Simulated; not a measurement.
The system is InPt.

```
Pt In
1.0
     1.58244    0.91362    4.32863
    -1.58244    0.91362    4.32863
     0.00000   -1.82725    4.32863
Pt In
1 1
Direct
  0.00000 0.00000 0.00000
  0.50000 0.50000 0.50000
```

The cell comes from a database or a generator and needn't be the stable form of this composition.

```yaml
Program: an electronic-structure code
Task: single point
Functional: PBE
Potentials_or_basis: all-electron LAPW, scalar-relativistic
Cutoff: 254 eV (chosen from the basis error)
Basis_error_allowed: 0.001 eV/atom
k_mesh: 10 × 10 × 10
Occupations: fermi-dirac, width 0.05 eV
Spin: no spin polarisation
```

On this cell: pressure -0.4 GPa; largest force under 0.003 eV/Å; band gap on the k mesh none (metal or under the smearing width).

The same run follows on a disturbed copy (atoms moved at random, drawn with an rms of 0.05 Å):

```xyz
2
Lattice="1.5824 0.9136 4.3286 -1.5824 0.9136 4.3286 0.0000 -1.8272 4.3286" Properties=species:S:1:pos:R:3 pbc="T T T"
Pt   -0.0815   -0.0219   -0.0049
In   -0.0676   -0.0141    6.5085
```

Question: What changes?

Answer: The energy (extrapolated to zero smearing) moves by +1.0 meV/atom; pressure -0.3 GPa; largest force 0.165 eV/Å; band gap on the k mesh none (metal or under the smearing width).

Forces in eV/Å, atoms in the order of the input:
```
Pt   0.033  0.018  0.161
In  -0.033 -0.018 -0.161
```

Stress tensor (GPa, compression positive):
```
-0.60 -0.02  0.02
-0.02 -0.58  0.01
 0.02  0.01  0.20
```

Run times: of two timed runs behind this (PBE single point; inputs of 2 atoms), the shorter took 56 s of wall time and the longer 5.3 min, on one thread of Intel Xeon Platinum 8488C (Sapphire Rapids). Launch command: `dft run input.yaml --threads 1 --pin off --max-ram 3072MiB --backend cpu --events-out ev --progress --plain --runs-dir out`. The hosts were shared, so the times are rough. The program was a development build.
